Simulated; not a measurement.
# BiTe: field gradients as cell or settings change, part 3 of 4

Aim: follow the field gradients at the nuclei of BiTe through further changes. The cell is an entry of the Crystallography Open Database (COD). Its positions were relaxed in an earlier run. Planned: ions relaxed at fixed cell; a check of algorithm with beta; functional r2SCAN at the relaxed positions; a check of ecutrho_ratio with accuracy.

DFT, PBE, plane-wave PAW, default files, scalar-relativistic, frozen cores, as far as a step names no other. Earlier steps stand in the parts before.

## Step 4: Functional r2SCAN at the relaxed positions

input.yaml reads:

```yaml
crystal:
  lattice:
    - [4.4219981227, 0.0, 0.0]
    - [-2.2109990613, 3.8295627097, 0.0]
    - [0.0, 0.0, 24.05]
  atoms:
    - { symbol: Bi, position: [0.0, 0.0, 0.1247650301] }
    - { symbol: Bi, position: [0.0, 0.0, 0.8752349699] }
    - { symbol: Bi, position: [0.3333333333, 0.6666666667, 0.2916185139] }
    - { symbol: Bi, position: [0.6666666667, 0.3333333333, 0.7083814861] }
    - { symbol: Bi, position: [0.6666666667, 0.3333333333, 0.4649501255] }
    - { symbol: Bi, position: [0.3333333333, 0.6666666667, 0.5350498745] }
    - { symbol: Te, position: [0.3333333333, 0.6666666667, 0.0535933258] }
    - { symbol: Te, position: [0.6666666667, 0.3333333333, 0.9464066742] }
    - { symbol: Te, position: [0.6666666667, 0.3333333333, 0.2087189294] }
    - { symbol: Te, position: [0.3333333333, 0.6666666667, 0.7912810706] }
    - { symbol: Te, position: [0.0, 0.0, 0.3636049667] }
    - { symbol: Te, position: [0.0, 0.0, 0.6363950333] }
kpoints:
  mp_grid: { grid: [11, 11, 2] }
scf:
  occupations: { method: fermi_dirac, width: 0.05 }
hamiltonian:
  xc: r2scan
  pseudopotentials: { kind: paw, frozen_core: stored }
output:
  forces: true
  stress: true
  populations: true
  efg: { quadrupole_moments_barn: { Bi: -0.516 } }
  write_density: true
  write_potential: true
  elf: true
  volumetric_format: npy
```

Run with:

```console
$ dft run input.yaml --threads 4 --pin off --max-ram 8192MiB --backend cpu --events-out ev --progress --plain --runs-dir out
```

What it wrote:

```text
Warning: RAYON_NUM_THREADS=4 ignored (pool sized by the plan → 4); use --threads N
Te, Bi: output.efg is read without spin–orbit coupling, which moves field gradients at and beside such atoms by some per cent and up to a factor of two; PAW files take it under magnetization.noncollinear and magnetization.spin_orbit
Engine: dft, x86_64-unknown-linux-gnu
Pseudopotentials: kind: paw
Pseudopotential: Bi, paw, valence charge 15, recommended cutoff 500 eV (meta_gga), Bi.paw
Pseudopotential: Te, paw, valence charge 16, recommended cutoff 500 eV (meta_gga), Te.paw
Functional definition: r2SCAN
  parameter k0 = 0.174
  parameter k1 = 0.065
  parameter a1 = 4.9479
  exchange = r2scan_x(k0 = k0, k1 = k1, a1 = a1)
  correlation = r2scan_c
Crystal: 12 atoms, lattice volume = 407.270 Å³
Basis set: ecut = 500 eV, 10227 PW (Γ), exchange–correlation on 144×144×720 points (64 copies of the dense FFT grid, shifted against one another)
Bands: 112, of which v1, the nominal top of the filled ones, is band 93 counted from 1 (92 counted from 0)
Symmetry: 12 space group operations
Space group: P-3m1 (ITA 164), of the structure as read, at distance tolerance 7.4e-5 Å
k-points: 32 of 242
Non-local potential: Bi, projectors of the file, l = 0: 2, l = 1: 2, l = 2: 2, l = 3: 2
Non-local potential: Te, projectors of the file, l = 0: 2, l = 1: 2, l = 2: 2, l = 3: 2
PAW form: soft (Blöchl's): semilocal exchange-correlation on the pseudo side does not see the compensation charge
PAW frozen core: Bi, as the file was generated: the input asks for it (`frozen_core: stored`)
PAW frozen core: Te, as the file was generated: the input asks for it (`frozen_core: stored`)
PAW one-centre angular grid: Bi, 590 points (default); XC on 160 Gauss nodes
PAW one-centre angular grid: Te, 590 points (default); XC on 160 Gauss nodes
Initial density: superposition of atomic densities (neutral atoms: chi_scale 0, normalization atom), corrected by the library's trained network
Initial wavefunctions: pseudopotential atomic-orbital guess
Functional: x = r2scan, c = r2scan; τ floored in thin density (d = 2e-4 eV/Å³)
SCF iter   1: F=—  HF=-116437.752001 eV  |F-HF|=—  |Δ(HF+E_count)|=         —  Δρ=3.12e-3  dr2=4.35e-1  dr2_τ=1.22e-2  ethr=1.77e-3  ⟨swp⟩=6.2  Hψ=14650  notcnv=0  defer=86
preconditioner: auto → Kerker (q_TF=auto, 2.394 Å⁻¹)  [metal: Δε(μ)=0.080 eV  Ē_g=8.857 eV  σ=0.050 eV  W_gap=0.38  n_scr=96 (ndim 8)  ℏωp=14.9 eV  f_vac=0.012  D(μ)=0.13/eV (n_scr^D=0)]
SCF iter   2: F=—  HF=-116437.788711 eV  |F-HF|=—  |Δ(HF+E_count)|=   3.67e-2  Δρ=2.20e-3  dr2=2.88e-1  dr2_τ=3.22e-4  ethr=2.34e-4  ⟨swp⟩=2.0  Hψ=4485  notcnv=0  defer=226
SCF iter   3: F=—  HF=-116437.779460 eV  |F-HF|=—  |Δ(HF+E_count)|=   9.25e-3  Δρ=6.82e-4  dr2=6.91e-2  dr2_τ=5.65e-5  ethr=1.55e-4  ⟨swp⟩=2.0  Hψ=3543  notcnv=0  defer=226
SCF iter   4: F=—  HF=-116437.777610 eV  |F-HF|=—  |Δ(HF+E_count)|=   1.85e-3  Δρ=5.73e-4  dr2=2.13e-2  dr2_τ=3.45e-5  ethr=3.71e-5  ⟨swp⟩=1.0  Hψ=3358  notcnv=0  defer=226
SCF iter   5: F=—  HF=-116437.776971 eV  |F-HF|=—  |Δ(HF+E_count)|=   6.39e-4  Δρ=2.14e-4  dr2=4.20e-3  dr2_τ=6.07e-6  ethr=1.15e-5  ⟨swp⟩=1.1  Hψ=3362  notcnv=0  defer=226
SCF iter   6: F=—  HF=-116437.776836 eV  |F-HF|=—  |Δ(HF+E_count)|=   1.35e-4  Δρ=1.18e-4  dr2=4.62e-4  dr2_τ=9.49e-7  ethr=2.26e-6  ⟨swp⟩=1.5  Hψ=3464  notcnv=0  defer=226
SCF iter   7: F=—  HF=-116437.776849 eV  |F-HF|=—  |Δ(HF+E_count)|=   1.21e-5  Δρ=4.13e-5  dr2=6.24e-5  dr2_τ=1.68e-7  ethr=2.48e-7  ⟨swp⟩=2.0  Hψ=3742  notcnv=0  defer=226
SCF iter   8: F=—  HF=-116437.776727 eV  |F-HF|=—  |Δ(HF+E_count)|=   1.21e-4  Δρ=1.74e-5  dr2=1.12e-5  dr2_τ=3.50e-8  ethr=3.36e-8  ⟨swp⟩=2.0  Hψ=4390  notcnv=0  defer=226
SCF iter   9: F=—  HF=-116437.776727 eV  |F-HF|=—  |Δ(HF+E_count)|=   3.65e-9  Δρ=7.45e-6  dr2=2.11e-6  dr2_τ=3.54e-9  ethr=6.03e-9  ⟨swp⟩=2.0  Hψ=3820  notcnv=0  defer=226
SCF iter  10: F=—  HF=-116437.776727 eV  |F-HF|=—  |Δ(HF+E_count)|=   8.17e-8  Δρ=3.11e-6  dr2=3.33e-7  dr2_τ=1.26e-9  ethr=1.14e-9  ⟨swp⟩=2.1  Hψ=4170  notcnv=0  defer=226
SCF iter  11: F=-116437.776727 eV  HF=-116437.776727 eV  |F-HF|=2.11e-8  |Δ(HF+E_count)|=   1.08e-8  Δρ=1.53e-6  dr2=3.94e-8  dr2_τ=1.24e-10  ethr=5.38e-11  ⟨swp⟩=17.6  Hψ=30148  notcnv=0
SCF 1 converged in 11 iterations: F = -116437.776727 eV  dr2 = 3.94e-8
SCF converged after 11 iterations
Free energy (F): -116437.776727 eV
Harris-Foulkes:  -116437.776727 eV  (|F-HF|=2.11e-8)
Internal energy: -116437.774709 eV  (E = F + TS)
E sigma→0 (E₀):  -116437.775718 eV
Entropy (-TS):   -0.002018 eV (-0.168 meV/atom)
Fermi energy:    9.713521 eV
--- Per-component energies (eV) ---
  E_band       = -2322.482150
  E_kinetic    = 2887.549999
  E_local      = -16854.989921  (includes V_loc(G=0)·N_el)
  E_nonlocal   = 1512.914525
  E_hartree    = 7879.066308
  E_xc         = -1538.044553
  E_vxc        = -1610.712072  (∫ρ·V_xc dr)
  E_paw        = -92248.007531  (= ΣΔE_a)
  E_vpaw       = -4120.931159  (= ΣTr[D̂ρ^β])
  E_aug_tail   = -0.001888  (compensation charges beyond the density's cutoff)
  E_vtau       = 105.559371  (kinetic-family band-sum trace: ∫τ·v_τ [+ j·A + Jᵃ·Aᵃ] dr)
  E_ewald      = -18076.261648
  E_smearing   = -0.002018  (= −TS)
  E_closure    = -0.000000  (closes the sum)
  Σ components = -116437.776727   (vs F -116437.776727, Δ=0.00e0)
--- Forces (eV/Å), atoms counted from 1 ---
  atom   1  Bi     0.00000000     0.00000000    -0.08748624
  atom   2  Bi    -0.00000000    -0.00000000     0.08748624
  atom   3  Bi     0.00000000    -0.00000000     0.08675627
  atom   4  Bi    -0.00000000     0.00000000    -0.08675627
  atom   5  Bi     0.00000000    -0.00000000     0.26551612
  atom   6  Bi    -0.00000000     0.00000000    -0.26551612
  atom   7  Te    -0.00000000    -0.00000000     0.23483384
  atom   8  Te     0.00000000     0.00000000    -0.23483384
  atom   9  Te    -0.00000000    -0.00000000    -0.00536407
  atom  10  Te     0.00000000     0.00000000     0.00536407
  atom  11  Te     0.00000000     0.00000000    -0.18639443
  atom  12  Te    -0.00000000    -0.00000000     0.18639443
  max |Σ_I F_I| component: 5.55e-17 eV/Å
--- Stress (GPa, compression-positive) ---
        1.340908       0.000000       0.000000
        0.000000       1.340908       0.000000
        0.000000       0.000000       1.489949
  P = ⅓ Tr σ = 1.3906 GPa (13.906 kbar)
--- PAW observables at the nuclei: V_zz in 10²¹ V/m², potentials from the cell's mean, atoms counted from 1 ---
  atom   1  Bi V_zz =    +1.328861   η = 0.0000   by run symmetry: allowed   C_q = -16.5800 MHz
            electrostatic potential = -17829.067955 V   contact ρ = none
  atom   2  Bi V_zz =    +1.328861   η = 0.0000   by run symmetry: allowed   C_q = -16.5800 MHz
            electrostatic potential = -17829.067955 V   contact ρ = none
  atom   3  Bi V_zz =    +3.189278   η = 0.0000   by run symmetry: allowed   C_q = -39.7921 MHz
            electrostatic potential = -17829.099646 V   contact ρ = none
  atom   4  Bi V_zz =    +3.189278   η = 0.0000   by run symmetry: allowed   C_q = -39.7921 MHz
            electrostatic potential = -17829.099646 V   contact ρ = none
  atom   5  Bi V_zz =    +4.201420   η = 0.0000   by run symmetry: allowed   C_q = -52.4204 MHz
            electrostatic potential = -17830.237528 V   contact ρ = none
  atom   6  Bi V_zz =    +4.201420   η = 0.0000   by run symmetry: allowed   C_q = -52.4204 MHz
            electrostatic potential = -17830.237528 V   contact ρ = none
  atom   7  Te V_zz =    -2.612664   η = 0.0000   by run symmetry: allowed
            electrostatic potential = -8649.036725 V   contact ρ = none
  atom   8  Te V_zz =    -2.612664   η = 0.0000   by run symmetry: allowed
            electrostatic potential = -8649.036725 V   contact ρ = none
  atom   9  Te V_zz =    +7.817622   η = 0.0000   by run symmetry: allowed
            electrostatic potential = -8649.217123 V   contact ρ = none
  atom  10  Te V_zz =    +7.817622   η = 0.0000   by run symmetry: allowed
            electrostatic potential = -8649.217123 V   contact ρ = none
  atom  11  Te V_zz =    -0.554142   η = 0.0000   by run symmetry: allowed
            electrostatic potential = -8649.011382 V   contact ρ = none
  atom  12  Te V_zz =    -0.554142   η = 0.0000   by run symmetry: allowed
            electrostatic potential = -8649.011382 V   contact ρ = none
--- Band table (eV; the first three rows and the last of 32) ---
  k-point 0: bands = ["-28.3545", "-28.3545", "-28.3545", "-28.3545", "-28.3489", "-28.3489", "-28.3489", "-28.3489", "-28.3488", "-28.3488", "-28.3307", "-28.3307", "-28.3259", "-28.3259", "-28.3193", "-28.3193", "-28.3167", "-28.3167", "-28.3162", "-28.3138", "-28.1720", "-28.1720", "-28.1686", "-28.1686", "-28.1686", "-28.1686", "-28.1415", "-28.1415", "-28.1415", "-28.1415", "-14.7752", "-14.7752", "-14.7752", "-14.7752", "-14.7653", "-14.7652", "-14.7615", "-14.7615", "-14.7615", "-14.7615", "-14.7472", "-14.7472", "-14.7472", "-14.7472", "-14.7389", "-14.7389", "-14.7342", "-14.7342", "-14.7342", "-14.7342", "-13.8141", "-13.8141", "-13.6724", "-13.6724", "-13.6713", "-13.5058", "-13.4908", "-13.4908", "-13.3925", "-13.3925", "-4.6137", "-4.5216", "-4.1688", "-3.9361", "-3.3417", "-2.3726", "-2.2890", "-0.5875", "-0.4810", "0.7825", "0.7964", "1.5515", "6.4617", "6.9922", "7.0293", "7.1523", "7.1523", "7.2145", "7.2145", "7.3528", "7.3528", "7.5117", "7.5117", "7.6588", "7.8522", "7.9020", "7.9020", "8.0752", "8.0752", "9.0199", "9.0942", "9.0942", "9.5445", "9.8849", "10.0298", "10.0298", "10.1306", "10.1306", "10.3881", "10.9997", "11.1035", "11.1035", "11.2057", "11.2057", "11.2865", "11.6840", "12.1359", "12.1359", "14.4289", "14.4517", "15.0433", "15.1573"]
  k-point 1: bands = ["-28.3545", "-28.3545", "-28.3545", "-28.3545", "-28.3489", "-28.3489", "-28.3489", "-28.3489", "-28.3488", "-28.3488", "-28.3307", "-28.3307", "-28.3259", "-28.3259", "-28.3193", "-28.3193", "-28.3167", "-28.3167", "-28.3162", "-28.3138", "-28.1720", "-28.1720", "-28.1686", "-28.1686", "-28.1686", "-28.1686", "-28.1415", "-28.1415", "-28.1415", "-28.1415", "-14.7752", "-14.7752", "-14.7752", "-14.7752", "-14.7653", "-14.7652", "-14.7615", "-14.7615", "-14.7615", "-14.7615", "-14.7472", "-14.7472", "-14.7472", "-14.7472", "-14.7389", "-14.7389", "-14.7342", "-14.7342", "-14.7342", "-14.7342", "-13.8141", "-13.8141", "-13.6724", "-13.6724", "-13.6713", "-13.5058", "-13.4908", "-13.4908", "-13.3925", "-13.3925", "-4.6022", "-4.5425", "-4.1110", "-4.0031", "-3.2990", "-2.5318", "-2.1241", "-0.8295", "-0.1281", "0.3766", "1.1326", "1.4799", "6.5208", "6.7616", "7.1530", "7.1530", "7.2123", "7.2123", "7.3063", "7.3578", "7.3578", "7.4991", "7.5055", "7.5055", "7.9102", "7.9147", "7.9147", "8.0632", "8.0632", "9.0036", "9.1049", "9.1049", "9.6437", "9.7532", "9.9147", "9.9147", "10.2906", "10.2906", "10.4984", "10.8707", "10.9157", "10.9157", "11.3578", "11.3578", "11.3737", "11.6616", "12.1171", "12.1171", "14.4061", "14.5012", "15.0137", "15.1458"]
  k-point 2: bands = ["-28.3545", "-28.3545", "-28.3545", "-28.3545", "-28.3489", "-28.3489", "-28.3488", "-28.3488", "-28.3487", "-28.3487", "-28.3307", "-28.3306", "-28.3259", "-28.3258", "-28.3194", "-28.3194", "-28.3168", "-28.3166", "-28.3161", "-28.3137", "-28.1720", "-28.1720", "-28.1687", "-28.1687", "-28.1686", "-28.1686", "-28.1415", "-28.1415", "-28.1414", "-28.1414", "-14.7760", "-14.7760", "-14.7744", "-14.7744", "-14.7647", "-14.7646", "-14.7619", "-14.7619", "-14.7614", "-14.7614", "-14.7480", "-14.7480", "-14.7464", "-14.7464", "-14.7383", "-14.7383", "-14.7346", "-14.7346", "-14.7340", "-14.7340", "-13.8130", "-13.8074", "-13.6732", "-13.6681", "-13.6675", "-13.5074", "-13.4939", "-13.4915", "-13.4012", "-13.3929", "-4.5392", "-4.4479", "-4.0975", "-3.8680", "-3.2700", "-2.3265", "-2.2462", "-0.6005", "-0.4916", "0.6728", "0.7119", "1.4004", "6.3186", "6.4494", "6.4875", "6.6393", "6.8856", "6.9083", "6.9972", "7.2205", "7.2613", "7.3193", "7.4322", "7.5505", "7.7340", "7.9232", "8.1258", "8.1311", "8.3207", "8.7377", "8.9920", "9.1312", "9.5169", "9.9393", "10.0556", "10.2014", "10.3748", "10.3969", "10.5376", "11.0178", "11.0534", "11.3786", "11.4790", "11.4900", "11.6361", "11.9227", "12.2700", "12.3823", "14.2892", "14.4753", "14.5953", "14.7782"]
  k-point 31: bands = ["-28.3545", "-28.3545", "-28.3543", "-28.3543", "-28.3486", "-28.3486", "-28.3484", "-28.3484", "-28.3481", "-28.3481", "-28.3303", "-28.3274", "-28.3267", "-28.3243", "-28.3217", "-28.3196", "-28.3190", "-28.3154", "-28.3139", "-28.3137", "-28.1714", "-28.1714", "-28.1690", "-28.1690", "-28.1689", "-28.1689", "-28.1410", "-28.1410", "-28.1407", "-28.1407", "-14.7813", "-14.7813", "-14.7752", "-14.7752", "-14.7619", "-14.7619", "-14.7591", "-14.7591", "-14.7575", "-14.7575", "-14.7533", "-14.7533", "-14.7476", "-14.7476", "-14.7342", "-14.7342", "-14.7312", "-14.7312", "-14.7307", "-14.7307", "-13.7993", "-13.6524", "-13.6334", "-13.6291", "-13.6165", "-13.5909", "-13.5357", "-13.5325", "-13.5142", "-13.4060", "-2.2894", "-2.2852", "-2.2704", "-2.2615", "-2.0282", "-1.9889", "-1.8463", "-1.7857", "-1.6950", "-1.6727", "-1.3289", "-0.8992", "4.2112", "4.3357", "4.6065", "4.6106", "4.7992", "4.9895", "5.1612", "5.3239", "5.6332", "5.6839", "5.8279", "6.3048", "6.8935", "6.9327", "7.1081", "7.3517", "7.6886", "7.9225", "8.5261", "8.5482", "8.5722", "10.5043", "10.7139", "10.7622", "11.3085", "11.4495", "11.8326", "12.4510", "12.6178", "12.6718", "13.1221", "13.3074", "13.8515", "13.8787", "14.0791", "14.3073", "14.3965", "14.6083", "15.2446", "15.5105"]
--- Löwdin populations: 12 sites ---
  site symbol       q [e]
     0     Bi     14.6039
     1     Bi     14.6039
     2     Bi     14.6184
     3     Bi     14.6184
     4     Bi     14.9697
     5     Bi     14.9697
     6     Te     16.1457
     7     Te     16.1457
     8     Te     16.3151
     9     Te     16.3151
    10     Te     16.1331
    11     Te     16.1331
  spilling = 0.002302 (of n_electrons = 186.000000)
```

It took 36 s on 4 threads of AMD EPYC 9R14 (Zen 4), shared host; peak memory 3.1 GiB.

The run ends with gap on the mesh 0.11 eV, largest force 0.266 eV/Å, pressure 1.4 GPa.

What changed since step 2 (V_zz in 10²¹ V/m²):

| site | atoms | V_zz, PBE, rigid cores | V_zz, r2SCAN, rigid cores | η, PBE, rigid cores | η, r2SCAN, rigid cores |
| --- | --- | --- | --- | --- | --- |
| Bi1 | 1, 2 | 0.79 | 1.33 | 0.00 | 0.00 |
| Bi3 | 3, 4 | 2.60 | 3.19 | 0.00 | 0.00 |
| Bi5 | 5, 6 | 5.94 | 4.20 | 0.00 | 0.00 |
| Te7 | 7, 8 | -1.34 | -2.61 | 0.00 | 0.00 |
| Te9 | 9, 10 | 7.74 | 7.82 | 0.00 | 0.00 |
| Te11 | 11, 12 | 0.35 | -0.55 | 0.00 | 0.00 |

The sizes of the gradients above 0.15 moved by 44 % in the median, 96 % at the site that moves most (small gradients counted from 0.15; Te7, -1.34 to -2.61), with a change of sign at Te11. The cutoff follows the datasets, from 420 to 500 eV. With rigid cores the core electrons don't respond to the crystal's field.

Density in a lattice plane of the grid's cell (edges 4.42 and 24.05 Å, at 0.000 of the third edge), which holds Bi and Te.

Ten even steps from ' ' (0.01 e/Å³) to '@' (11.51 e/Å³):
```
            
--          
--          
            
            
            
@@..      ..
            
            
            
            
            
@@..      ..
            
            
            
--          
--          
            
            
```
Columns run along the first of these edges and rows up along the second, over one cell in 6 and 20 even steps from the bottom left corner. Atoms in the plane (fractional): Bi at (0.00, 0.12), Bi at (0.00, 0.88), Te at (0.00, 0.36), Te at (0.00, 0.64).

ELF in the same plane.

Values, 12 rows by 6 columns:
```
0.41 0.33 0.46 0.59 0.46 0.33
0.46 0.38 0.27 0.46 0.27 0.38
0.02 0.06 0.27 0.41 0.27 0.06
0.33 0.53 0.45 0.18 0.45 0.54
0.69 0.55 0.14 0.23 0.14 0.55
0.03 0.13 0.45 0.55 0.45 0.13
0.69 0.55 0.14 0.23 0.14 0.55
0.33 0.54 0.45 0.18 0.45 0.53
0.02 0.06 0.27 0.41 0.27 0.06
0.46 0.38 0.27 0.46 0.27 0.38
0.41 0.33 0.46 0.59 0.46 0.33
0.01 0.03 0.09 0.15 0.09 0.03
```
Columns run along the first of these edges and rows up along the second, over one cell in 6 and 12 even steps from the bottom left corner. Atoms in the plane (fractional): Bi at (0.00, 0.12), Bi at (0.00, 0.88), Te at (0.00, 0.36), Te at (0.00, 0.64).

Both are smooth fields of the valence electrons: close to the nuclei they are not physical.

The highest ELF values outside the cores: 0.73 beside Te, off the lines to its neighbours, 1.3 Å from Te; 0.68 on the Te–Bi line, 1.3 Å from Te; 0.55 on the Bi–Bi line, 1.5 Å from Bi.

(Part 3 of 4 ends here.)
